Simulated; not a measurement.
# Cr3SnN: the effect of target pressure

The system is Cr3SnN.

```
CELL_PARAMETERS angstrom
3.93689 0.00000 0.00000
0.00000 3.93689 0.00000
0.00000 0.00000 3.93689
ATOMIC_POSITIONS crystal
Sn 0.00000 0.00000 0.00000
Cr 0.50000 0.50000 0.00000
Cr 0.00000 0.50000 0.50000
Cr 0.50000 0.00000 0.50000
N 0.50000 0.50000 0.50000
```

The cell comes from a database or a generator and needn't be the stable form of this composition.

Alike in all runs:

- Program: an electronic-structure code
- Task: relaxation of cell and atoms
- Functional: PBEsol
- Potentials or basis: built-in PAW
- Cutoff: 420 eV (not typed: the program's choice for these potentials)
- k mesh: 7 × 7 × 7
- Occupations: fermi-dirac, width 0.05 eV
- Spin: collinear spin, ferromagnetic start
- Starting moments: [0.0, 3.0, 3.0, 3.0, 0.0] μB

Each run relaxes the cell or the atoms first.

Q: One run gave: relaxed volume 10.54 Å³/atom; moment 0.18 μB. Which target pressure did it use?
A. 20 GPa
B. 30 GPa
C. 10 GPa
D. 2 GPa
E. 0 GPa

A: B.

```tsv
target pressure	relaxed volume (Å³/atom)	moment (μB)
0 GPa	11.62	0.46
2 GPa	11.53	0.43
5 GPa	11.40	0.40
10 GPa	11.19	0.34
20 GPa	10.84	0.26
30 GPa	10.54	0.18
```

Caveats: the plane-wave basis is chosen anew once the cell has moved, so the energies of steps on either side of that aren't comparable; the PAW data sets come from PBE, with cores solved anew for the run's functional, which leaves a small shift of forces and pressure; the starting moments weren't kept.

Cost: 6 timed runs behind this (PBEsol cell relaxation; inputs of 5 atoms) needed 37 to 42 s of wall time each (median 40 s), on 2 threads of Arm Neoverse V1. Launch command: `dft run input.yaml --threads 2 --pin off --max-ram 5632MiB --backend cpu --events-out ev --progress --plain --runs-dir out`. The hosts were shared with other jobs. The program was a development build.
